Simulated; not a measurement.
# GeNH2 (doublet): PBE, BLYP, r2SCAN, B97M-V, PBE0, B3LYP, wB97M-V, B2PLYP over vertical spin and charge gaps, def2-QZVPP

How well do these functionals follow the top wave-function level for GeNH2 (doublet) over vertical spin and charge gaps?

Program: an electronic-structure code, Gaussian basis. Level of theory: def2-QZVPP, all electrons in the functionals, frozen cores in the correlation of double hybrids and RPA. These are calculated values, not measurements.

To be run: PBE, BLYP, r2SCAN, B97M-V, PBE0, B3LYP, wB97M-V, B2PLYP, at charge 0, doublet; charge 0, quartet; charge 1, singlet; charge 1, triplet (not every functional at every point).

8 further runs of the same task are left out: 1 that didn't finish, 7 set aside as unsound or not needed.

## 1. What is computed

The geometry is a PBE0/def2-TZVP stationary point (not a proven minimum). No spin-orbit coupling is included. The filled d shell of Ge may be among the frozen orbitals whatever the setting's name suggests; the logs give the count.

4 atoms, charge 0, spin multiplicity 2.

Atoms are counted from 1 here; the program's logs count them from 0.

Bond lengths: Ge1–N2 1.816 Å, N2–H3 1.009 Å, N2–H4 1.009 Å. Angles: Ge1–N2–H3 124.1°, Ge1–N2–H4 124.1°, H3–N2–H4 111.9°.

No dispersion term is added; B97M-V, wB97M-V hold VV10 nonlocal correlation. B3LYP takes the VWN-RPA correlation.

The geometry shown and the zero of energy belong to the point charge 0, doublet. The yardstick, RCCSD(T), and other wave-function levels (R restricted, U unrestricted, valence and pair active spaces) come from earlier runs.

## 2. PBE, charge 0, doublet

in.yaml reads:

```yaml
crystal:
  periodic: [false, false, false]
  atoms:
    - {symbol: Ge, position_ang: [0.000000, 0.000000, 0.341103]}
    - {symbol: N, position_ang: [0.000000, 0.000000, -1.475302]}
    - {symbol: H, position_ang: [0.000000, 0.836103, -2.040604]}
    - {symbol: H, position_ang: [0.000000, -0.836103, -2.040604]}
basis:
  gaussian: {orbitals: "def2-QZVPP.json"}
magnetization: {spin_polarized: true, initial_magnetization: 1}
hamiltonian: {xc: {name: PBE}}
output: {orbitals: {seedname: orbitals}}
```

Launch:

```
> dft run in.yaml --threads 1 --pin off --events-out ev --progress --plain --max-ram 2393MiB
```

The program printed:

```text
Functional definition: PBE
  name "PBE"
  cite "Perdew, Burke & Ernzerhof, Phys. Rev. Lett. 77, 3865 (1996) doi:10.1103/PhysRevLett.77.3865"
  parent pbe
  parameter kappa = 0.804
  parameter beta = 0.06672455060314922
  exchange = pbe_x(kappa = kappa, mu = beta*pi^2/3)
  correlation = pbe_c(beta = beta)
804 factors; their error is unknown
mean field evaluation 1: about -58020.1641 eV, gradient 5.6e1 eV
mean field evaluation 2: about -57947.7799 eV, gradient 1.1e2 eV
mean field evaluation 4: about -58031.6860 eV, gradient 7.1e0 eV
mean field evaluation 8: about -58031.8860 eV, gradient 1.5e-1 eV
mean field evaluation 16: about -58030.8265 eV, gradient 5.5e0 eV
mean field -58031.88604125 eV, -2132.6324765908 hartree, gradient 8.1e-5 eV, S^2 0.754249; 3 other end points of the search recorded, 0 dependent functions left out
reference -58031.88607574 eV, -2132.6324778584 hartree; 21, 20 occupied and 185, 186 virtual orbitals, 804 factors
Total energy: -58031.88607574 eV, -2132.6324778584 hartree
```

Wall time 9 s (1 thread of Arm Neoverse V2, shared host); peak memory 0.38 GiB.

From the report: ⟨S²⟩ of the determinant 0.754 (pure doublet: 0.75).

## 3. PBE, charge 0, quartet

in.yaml, as its differences from that of step 2:

```diff
@@ -9,3 +9,3 @@
   gaussian: {orbitals: "def2-QZVPP.json"}
-magnetization: {spin_polarized: true, initial_magnetization: 1}
+magnetization: {spin_polarized: true, initial_magnetization: 3}
 hamiltonian: {xc: {name: PBE}}
```

Launched as before.

The program printed:

```text
Functional definition: PBE
  name "PBE"
  cite "Perdew, Burke & Ernzerhof, Phys. Rev. Lett. 77, 3865 (1996) doi:10.1103/PhysRevLett.77.3865"
  parent pbe
  parameter kappa = 0.804
  parameter beta = 0.06672455060314922
  exchange = pbe_x(kappa = kappa, mu = beta*pi^2/3)
  correlation = pbe_c(beta = beta)
804 factors; their error is unknown
mean field evaluation 1: about -58017.0885 eV, gradient 5.5e1 eV
mean field evaluation 2: about -57949.5545 eV, gradient 1.1e2 eV
mean field evaluation 4: about -58024.6360 eV, gradient 2.4e1 eV
mean field evaluation 8: about -58027.6032 eV, gradient 7.8e0 eV
mean field evaluation 16: about -58027.9233 eV, gradient 1.2e-1 eV
mean field evaluation 32: about -58027.9233 eV, gradient 2.1e-5 eV
mean field evaluation 64: about -58026.8574 eV, gradient 1.3e1 eV
mean field -58027.95590596 eV, -2132.4880467830 hartree, gradient 1.6e-5 eV, S^2 3.753539; 9 other end points of the search recorded, 0 dependent functions left out
reference -58027.95594106 eV, -2132.4880480728 hartree; 22, 19 occupied and 184, 187 virtual orbitals, 804 factors
Total energy: -58027.95594106 eV, -2132.4880480728 hartree
```

Wall time 20 s (1 thread of Arm Neoverse V2, shared host); peak memory 0.39 GiB.

From the report: ⟨S²⟩ of the determinant 3.754 (pure quartet: 3.75).

From charge 0, doublet: +379.2 kJ/mol.

## 4. PBE, charge 1, singlet

in.yaml, as its differences from that of step 3:

```diff
@@ -9,3 +9,3 @@
   gaussian: {orbitals: "def2-QZVPP.json"}
-magnetization: {spin_polarized: true, initial_magnetization: 3}
+total_charge: 1
 hamiltonian: {xc: {name: PBE}}
```

The command is unchanged.

The program printed:

```text
Functional definition: PBE
  name "PBE"
  cite "Perdew, Burke & Ernzerhof, Phys. Rev. Lett. 77, 3865 (1996) doi:10.1103/PhysRevLett.77.3865"
  parent pbe
  parameter kappa = 0.804
  parameter beta = 0.06672455060314922
  exchange = pbe_x(kappa = kappa, mu = beta*pi^2/3)
  correlation = pbe_c(beta = beta)
804 factors; their error is unknown
mean field evaluation 1: about -57996.5609 eV, gradient 1.2e2 eV
mean field evaluation 2: about -57826.4722 eV, gradient 2.0e2 eV
mean field evaluation 4: about -58023.1437 eV, gradient 3.5e1 eV
mean field evaluation 8: about -58025.0067 eV, gradient 1.4e-1 eV
mean field evaluation 16: about -58024.9991 eV, gradient 1.4e-4 eV
mean field -58024.99911209 eV, -2132.3793866122 hartree, gradient 1.2e-5 eV, S^2 0.000000; 0 other end points of the search recorded, 0 dependent functions left out
reference -58024.99914573 eV, -2132.3793878487 hartree; 20, 20 occupied and 186, 186 virtual orbitals, 804 factors
Total energy: -58024.99914573 eV, -2132.3793878487 hartree
```

Run time: 2.7 s. Hardware: 1 thread of Arm Neoverse V2, shared host.

From charge 0, doublet: +664.5 kJ/mol.

## 5. BLYP, charge 0, doublet

in.yaml, as its differences from that of step 4:

```diff
@@ -9,4 +9,3 @@
   gaussian: {orbitals: "def2-QZVPP.json"}
-total_charge: 1
-hamiltonian: {xc: {name: PBE}}
-output: {orbitals: {seedname: orbitals}}
+magnetization: {spin_polarized: true, initial_magnetization: 1}
+hamiltonian: {xc: {name: BLYP}}
```

The command is unchanged.

The program printed:

```text
Functional definition: BLYP
  name "BLYP"
  cite "Becke, Phys. Rev. A 38, 3098 (1988) doi:10.1103/PhysRevA.38.3098"
  cite "Lee, Yang & Parr, Phys. Rev. B 37, 785 (1988) doi:10.1103/PhysRevB.37.785"
  parameter beta = 0.0042
  parameter a = 0.04918
  parameter b = 0.132
  parameter c = 0.2533
  parameter d = 0.349
  exchange = b88_x(beta = beta)
  correlation = lyp_c(a = a, b = b, c = c, d = d)
804 factors; their error is unknown
mean field evaluation 1: about -58030.7913 eV, gradient 5.9e1 eV
mean field evaluation 2: about -57952.5634 eV, gradient 1.2e2 eV
mean field evaluation 4: about -58043.3302 eV, gradient 7.7e0 eV
mean field evaluation 8: about -58043.5779 eV, gradient 1.7e-1 eV
mean field evaluation 16: about -58042.5491 eV, gradient 5.4e0 eV
mean field -58043.57794719 eV, -2133.0621462091 hartree, gradient 4.7e-5 eV, S^2 0.752596; 3 other end points of the search recorded, 0 dependent functions left out
reference -58043.57820834 eV, -2133.0621558062 hartree; 21, 20 occupied and 185, 186 virtual orbitals, 804 factors
Total energy: -58043.57820834 eV, -2133.0621558062 hartree
```

It took 9.5 s on 1 thread of Arm Neoverse V2, shared host; peak memory 0.38 GiB.

From the report: ⟨S²⟩ of the determinant 0.753 (pure doublet: 0.75).

## 6. BLYP, charge 0, quartet

in.yaml, as its differences from that of step 5:

```diff
@@ -9,3 +9,3 @@
   gaussian: {orbitals: "def2-QZVPP.json"}
-magnetization: {spin_polarized: true, initial_magnetization: 1}
+magnetization: {spin_polarized: true, initial_magnetization: 3}
 hamiltonian: {xc: {name: BLYP}}
```

Same command.

The program printed, shortened:

```text
Functional definition: BLYP
  name "BLYP"
  cite "Becke, Phys. Rev. A 38, 3098 (1988) doi:10.1103/PhysRevA.38.3098"
  cite "Lee, Yang & Parr, Phys. Rev. B 37, 785 (1988) doi:10.1103/PhysRevB.37.785"
[...]
804 factors; their error is unknown
[...]
mean field -58039.43676904 eV, -2132.9099607190 hartree, gradient 2.3e-5 eV, S^2 3.752921; 11 other end points of the search recorded, 0 dependent functions left out
reference -58039.43702016 eV, -2132.9099699476 hartree; 22, 19 occupied and 184, 187 virtual orbitals, 804 factors
Total energy: -58039.43702016 eV, -2132.9099699476 hartree
```

Run time: 25 s. Hardware: 1 thread of Arm Neoverse V2, shared host; peak memory 0.42 GiB.

From the report: ⟨S²⟩ of the determinant 3.753 (pure quartet: 3.75).

From charge 0, doublet: +399.6 kJ/mol.

## 7. BLYP, charge 1, singlet

in.yaml, as its differences from that of step 6:

```diff
@@ -9,3 +9,3 @@
   gaussian: {orbitals: "def2-QZVPP.json"}
-magnetization: {spin_polarized: true, initial_magnetization: 3}
+total_charge: 1
 hamiltonian: {xc: {name: BLYP}}
```

The command is unchanged.

The program printed:

```text
Functional definition: BLYP
  name "BLYP"
  cite "Becke, Phys. Rev. A 38, 3098 (1988) doi:10.1103/PhysRevA.38.3098"
  cite "Lee, Yang & Parr, Phys. Rev. B 37, 785 (1988) doi:10.1103/PhysRevB.37.785"
  parameter beta = 0.0042
  parameter a = 0.04918
  parameter b = 0.132
  parameter c = 0.2533
  parameter d = 0.349
  exchange = b88_x(beta = beta)
  correlation = lyp_c(a = a, b = b, c = c, d = d)
804 factors; their error is unknown
mean field evaluation 1: about -58006.7583 eV, gradient 1.3e2 eV
mean field evaluation 2: about -57832.4550 eV, gradient 2.0e2 eV
mean field evaluation 4: about -58034.6006 eV, gradient 3.8e1 eV
mean field evaluation 8: about -58036.8555 eV, gradient 1.9e-1 eV
mean field evaluation 16: about -58036.8483 eV, gradient 2.3e-4 eV
mean field -58036.84828410 eV, -2132.8148356519 hartree, gradient 2.0e-5 eV, S^2 0.000000; 0 other end points of the search recorded, 0 dependent functions left out
reference -58036.84854093 eV, -2132.8148450902 hartree; 20, 20 occupied and 186, 186 virtual orbitals, 804 factors
Total energy: -58036.84854093 eV, -2132.8148450902 hartree
```

Run time: 3 s. Hardware: 1 thread of Arm Neoverse V2, shared host.

From charge 0, doublet: +649.3 kJ/mol.

## 8. r2SCAN, charge 0, doublet

in.yaml, as its differences from that of step 7:

```diff
@@ -9,3 +9,3 @@
   gaussian: {orbitals: "def2-QZVPP.json"}
-total_charge: 1
-hamiltonian: {xc: {name: BLYP}}
+magnetization: {spin_polarized: true, initial_magnetization: 1}
+hamiltonian: {xc: {name: r2SCAN}}
```

Launched as before.

The program printed, shortened:

```text
Functional definition: r2SCAN
  name "r2SCAN"
  cite "Furness, Kaplan, Ning, Perdew & Sun, J. Phys. Chem. Lett. 11, 8208 (2020) doi:10.1021/acs.jpclett.0c02405"
  cite "Furness, Kaplan, Ning, Perdew & Sun, J. Phys. Chem. Lett. 11, 9248 (2020) doi:10.1021/acs.jpclett.0c03077"
  parent r2scan
[...]
804 factors; their error is unknown
[...]
mean field -58040.96796042 eV, -2132.9662309644 hartree, gradient 5.3e-5 eV, S^2 0.758010; 5 other end points of the search recorded, 0 dependent functions left out
reference -58040.96797411 eV, -2132.9662314673 hartree; 21, 20 occupied and 185, 186 virtual orbitals, 804 factors
Total energy: -58040.96797411 eV, -2132.9662314673 hartree
```

Wall time 21 s (1 thread of Arm Neoverse V2, shared host); peak memory 0.43 GiB.

From the report: ⟨S²⟩ of the determinant 0.758 (pure doublet: 0.75).

## 9. r2SCAN, charge 0, quartet

in.yaml, as its differences from that of step 8:

```diff
@@ -9,3 +9,3 @@
   gaussian: {orbitals: "def2-QZVPP.json"}
-magnetization: {spin_polarized: true, initial_magnetization: 1}
+magnetization: {spin_polarized: true, initial_magnetization: 3}
 hamiltonian: {xc: {name: r2SCAN}}
```

Launched as before.

The program printed, shortened:

```text
Functional definition: r2SCAN
  name "r2SCAN"
  cite "Furness, Kaplan, Ning, Perdew & Sun, J. Phys. Chem. Lett. 11, 8208 (2020) doi:10.1021/acs.jpclett.0c02405"
  cite "Furness, Kaplan, Ning, Perdew & Sun, J. Phys. Chem. Lett. 11, 9248 (2020) doi:10.1021/acs.jpclett.0c03077"
  parent r2scan
[...]
804 factors; their error is unknown
[...]
mean field -58037.27714248 eV, -2132.8305959067 hartree, gradient 2.8e-6 eV, S^2 3.754606; 4 other end points of the search recorded, 0 dependent functions left out
reference -58037.27715627 eV, -2132.8305964136 hartree; 22, 19 occupied and 184, 187 virtual orbitals, 804 factors
Total energy: -58037.27715627 eV, -2132.8305964136 hartree
```

Run time: 31 s. Hardware: 1 thread of Arm Neoverse V2, shared host; peak memory 0.48 GiB.

From the report: ⟨S²⟩ of the determinant 3.755 (pure quartet: 3.75).

From charge 0, doublet: +356.1 kJ/mol.

## 10. r2SCAN, charge 1, singlet

in.yaml, as its differences from that of step 9:

```diff
@@ -9,3 +9,3 @@
   gaussian: {orbitals: "def2-QZVPP.json"}
-magnetization: {spin_polarized: true, initial_magnetization: 3}
+total_charge: 1
 hamiltonian: {xc: {name: r2SCAN}}
```

Launched as before.

The program printed:

```text
Functional definition: r2SCAN
  name "r2SCAN"
  cite "Furness, Kaplan, Ning, Perdew & Sun, J. Phys. Chem. Lett. 11, 8208 (2020) doi:10.1021/acs.jpclett.0c02405"
  cite "Furness, Kaplan, Ning, Perdew & Sun, J. Phys. Chem. Lett. 11, 9248 (2020) doi:10.1021/acs.jpclett.0c03077"
  parent r2scan
  parameter k0 = 0.174
  parameter k1 = 0.065
  parameter a1 = 4.9479
  exchange = r2scan_x(k0 = k0, k1 = k1, a1 = a1)
  correlation = r2scan_c
804 factors; their error is unknown
mean field evaluation 1: about -58009.4538 eV, gradient 1.1e2 eV
mean field evaluation 2: about -57856.5526 eV, gradient 1.9e2 eV
mean field evaluation 4: about -58033.1439 eV, gradient 2.6e1 eV
mean field evaluation 8: about -58033.9153 eV, gradient 1.4e-1 eV
mean field evaluation 16: about -58033.9103 eV, gradient 2.9e-5 eV
mean field -58033.91030662 eV, -2132.7068669710 hartree, gradient 2.7e-5 eV, S^2 0.000000; 0 other end points of the search recorded, 0 dependent functions left out
reference -58033.91031699 eV, -2132.7068673523 hartree; 20, 20 occupied and 186, 186 virtual orbitals, 804 factors
Total energy: -58033.91031699 eV, -2132.7068673523 hartree
```

Wall time 4.6 s (1 thread of Arm Neoverse V2, shared host).

From charge 0, doublet: +681.0 kJ/mol.

## 11. B97M-V, charge 0, doublet

in.yaml, as its differences from that of step 10:

```diff
@@ -9,3 +9,3 @@
   gaussian: {orbitals: "def2-QZVPP.json"}
-total_charge: 1
-hamiltonian: {xc: {name: r2SCAN}}
+magnetization: {spin_polarized: true, initial_magnetization: 1}
+hamiltonian: {xc: {name: B97M-V}}
```

Launched as before.

The program printed, shortened:

```text
Functional definition: B97M-V
  name "B97M-V"
  cite "Mardirossian & Head-Gordon, J. Chem. Phys. 142, 074111 (2015) doi:10.1063/1.4907719"
  cite "Becke, J. Chem. Phys. 107, 8554 (1997) doi:10.1063/1.475007"
  cite "Vydrov & Van Voorhis, J. Chem. Phys. 133, 244103 (2010) doi:10.1063/1.3521275"
  # Of w^i u^j: cxij and so on, Table III.
[...]
  gx(w, u) = cx00 + cx01*u + cx02*u^2 + (cx10 + cx11*u)*w
  gss(w, u) = css00 + css02*u^2 + css10*w + (css32*w^3 + css42*w^4)*u^2
  gos(w, u) = cos00 + cos01*u + cos03*u^3 + cos10*w + cos32*w^3*u^2
[...]
      + integral(e_c_pw_mod_opposite_spin*gos(b97_w_opposite, b97_u_opposite)) + vv10(b, c)
804 factors; their error is unknown
[...]
mean field -58031.05250735 eV, -2132.6018447849 hartree, gradient 6.8e-5 eV, S^2 0.755024; 5 other end points of the search recorded, 0 dependent functions left out
reference -58031.05255610 eV, -2132.6018465766 hartree; 21, 20 occupied and 185, 186 virtual orbitals, 804 factors
Total energy: -58031.05255610 eV, -2132.6018465766 hartree
```

Wall time 37 s (1 thread of Arm Neoverse V2, shared host); peak memory 0.49 GiB.

From the report: ⟨S²⟩ of the determinant 0.755 (pure doublet: 0.75).

## 12. B97M-V, charge 0, quartet

in.yaml, as its differences from that of step 11:

```diff
@@ -9,3 +9,3 @@
   gaussian: {orbitals: "def2-QZVPP.json"}
-magnetization: {spin_polarized: true, initial_magnetization: 1}
+magnetization: {spin_polarized: true, initial_magnetization: 3}
 hamiltonian: {xc: {name: B97M-V}}
```

Same command.

The program printed, shortened:

```text
Functional definition: B97M-V
  name "B97M-V"
  cite "Mardirossian & Head-Gordon, J. Chem. Phys. 142, 074111 (2015) doi:10.1063/1.4907719"
  cite "Becke, J. Chem. Phys. 107, 8554 (1997) doi:10.1063/1.475007"
  cite "Vydrov & Van Voorhis, J. Chem. Phys. 133, 244103 (2010) doi:10.1063/1.3521275"
  # Of w^i u^j: cxij and so on, Table III.
[...]
  gx(w, u) = cx00 + cx01*u + cx02*u^2 + (cx10 + cx11*u)*w
  gss(w, u) = css00 + css02*u^2 + css10*w + (css32*w^3 + css42*w^4)*u^2
  gos(w, u) = cos00 + cos01*u + cos03*u^3 + cos10*w + cos32*w^3*u^2
[...]
      + integral(e_c_pw_mod_opposite_spin*gos(b97_w_opposite, b97_u_opposite)) + vv10(b, c)
804 factors; their error is unknown
[...]
mean field -58027.03499141 eV, -2132.4542037973 hartree, gradient 2.6e-5 eV, S^2 3.755594; 9 other end points of the search recorded, 0 dependent functions left out
reference -58027.03504101 eV, -2132.4542056201 hartree; 22, 19 occupied and 184, 187 virtual orbitals, 804 factors
Total energy: -58027.03504101 eV, -2132.4542056201 hartree
```

Run time: 83 s. Hardware: 1 thread of Arm Neoverse V2, shared host; peak memory 0.49 GiB.

From the report: ⟨S²⟩ of the determinant 3.756 (pure quartet: 3.75).

From charge 0, doublet: +387.6 kJ/mol.

## 13. B97M-V, charge 1, singlet

in.yaml, as its differences from that of step 12:

```diff
@@ -9,3 +9,3 @@
   gaussian: {orbitals: "def2-QZVPP.json"}
-magnetization: {spin_polarized: true, initial_magnetization: 3}
+total_charge: 1
 hamiltonian: {xc: {name: B97M-V}}
```

Launched as before.

The program printed, shortened:

```text
Functional definition: B97M-V
  name "B97M-V"
  cite "Mardirossian & Head-Gordon, J. Chem. Phys. 142, 074111 (2015) doi:10.1063/1.4907719"
  cite "Becke, J. Chem. Phys. 107, 8554 (1997) doi:10.1063/1.475007"
  cite "Vydrov & Van Voorhis, J. Chem. Phys. 133, 244103 (2010) doi:10.1063/1.3521275"
  # Of w^i u^j: cxij and so on, Table III.
[...]
  gx(w, u) = cx00 + cx01*u + cx02*u^2 + (cx10 + cx11*u)*w
  gss(w, u) = css00 + css02*u^2 + css10*w + (css32*w^3 + css42*w^4)*u^2
  gos(w, u) = cos00 + cos01*u + cos03*u^3 + cos10*w + cos32*w^3*u^2
[...]
      + integral(e_c_pw_mod_opposite_spin*gos(b97_w_opposite, b97_u_opposite)) + vv10(b, c)
804 factors; their error is unknown
[...]
mean field -58024.18185412 eV, -2132.3493529357 hartree, gradient 3.0e-5 eV, S^2 0.000000; 0 other end points of the search recorded, 0 dependent functions left out
reference -58024.18190228 eV, -2132.3493547058 hartree; 20, 20 occupied and 186, 186 virtual orbitals, 804 factors
Total energy: -58024.18190228 eV, -2132.3493547058 hartree
```

Wall time 10 s (1 thread of Arm Neoverse V2, shared host).

From charge 0, doublet: +662.9 kJ/mol.

## 14. PBE0, charge 0, doublet

in.yaml, as its differences from that of step 13:

```diff
@@ -9,3 +9,4 @@
   gaussian: {orbitals: "def2-QZVPP.json"}
-total_charge: 1
-hamiltonian: {xc: {name: B97M-V}}
+magnetization: {spin_polarized: true, initial_magnetization: 1}
+hamiltonian: {xc: {name: PBE0}}
+output: {orbitals: {seedname: orbitals}}
```

Same command.

The program printed:

```text
Functional definition: PBE0
  name "PBE0"
  cite "Adamo & Barone, J. Chem. Phys. 110, 6158 (1999) doi:10.1063/1.478522"
  cite "Perdew, Burke & Ernzerhof, Phys. Rev. Lett. 77, 3865 (1996) doi:10.1103/PhysRevLett.77.3865"
  parent pbe
  parameter a = 0.25
  parameter kappa = 0.804
  parameter beta = 0.06672455060314922
  exchange = (1 - a)*pbe_x(kappa = kappa, mu = beta*pi^2/3) + a*exact_x
  correlation = pbe_c(beta = beta)
851 factors; their error is unknown
mean field evaluation 1: about -58025.1781 eV, gradient 4.6e1 eV
mean field evaluation 2: about -57990.5238 eV, gradient 8.6e1 eV
mean field evaluation 4: about -58033.0360 eV, gradient 3.7e0 eV
mean field evaluation 8: about -58033.0741 eV, gradient 2.1e-1 eV
mean field evaluation 16: about -58033.2182 eV, gradient 3.2e-4 eV
mean field -58033.21821965 eV, -2132.6814332439 hartree, gradient 4.7e-5 eV, S^2 0.756036; 1 other end points of the search recorded, 0 dependent functions left out
reference -58033.21824536 eV, -2132.6814341888 hartree; 21, 20 occupied and 185, 186 virtual orbitals, 851 factors
Total energy: -58033.21824536 eV, -2132.6814341888 hartree
```

Run time: 8 s. Hardware: 1 thread of Arm Neoverse V2, shared host; peak memory 0.43 GiB.

From the report: ⟨S²⟩ of the determinant 0.756 (pure doublet: 0.75).

## 15. PBE0, charge 0, quartet

in.yaml, as its differences from that of step 14:

```diff
@@ -9,3 +9,3 @@
   gaussian: {orbitals: "def2-QZVPP.json"}
-magnetization: {spin_polarized: true, initial_magnetization: 1}
+magnetization: {spin_polarized: true, initial_magnetization: 3}
 hamiltonian: {xc: {name: PBE0}}
```

Launched as before.

The program printed:

```text
Functional definition: PBE0
  name "PBE0"
  cite "Adamo & Barone, J. Chem. Phys. 110, 6158 (1999) doi:10.1063/1.478522"
  cite "Perdew, Burke & Ernzerhof, Phys. Rev. Lett. 77, 3865 (1996) doi:10.1103/PhysRevLett.77.3865"
  parent pbe
  parameter a = 0.25
  parameter kappa = 0.804
  parameter beta = 0.06672455060314922
  exchange = (1 - a)*pbe_x(kappa = kappa, mu = beta*pi^2/3) + a*exact_x
  correlation = pbe_c(beta = beta)
851 factors; their error is unknown
mean field evaluation 1: about -58022.4793 eV, gradient 4.3e1 eV
mean field evaluation 2: about -58001.7727 eV, gradient 7.6e1 eV
mean field evaluation 4: about -58029.2627 eV, gradient 3.4e0 eV
mean field evaluation 8: about -58029.4433 eV, gradient 3.0e-1 eV
mean field evaluation 16: about -58029.4434 eV, gradient 3.3e-5 eV
mean field -58029.44340347 eV, -2132.5427113079 hartree, gradient 6.0e-6 eV, S^2 3.753087; 1 other end points of the search recorded, 0 dependent functions left out
reference -58029.44343007 eV, -2132.5427122858 hartree; 22, 19 occupied and 184, 187 virtual orbitals, 851 factors
Total energy: -58029.44343007 eV, -2132.5427122858 hartree
```

Wall time 14 s (1 thread of Arm Neoverse V2, shared host); peak memory 0.63 GiB.

From the report: ⟨S²⟩ of the determinant 3.753 (pure quartet: 3.75).

From charge 0, doublet: +364.2 kJ/mol.

(Part 1 of 2 ends here.)
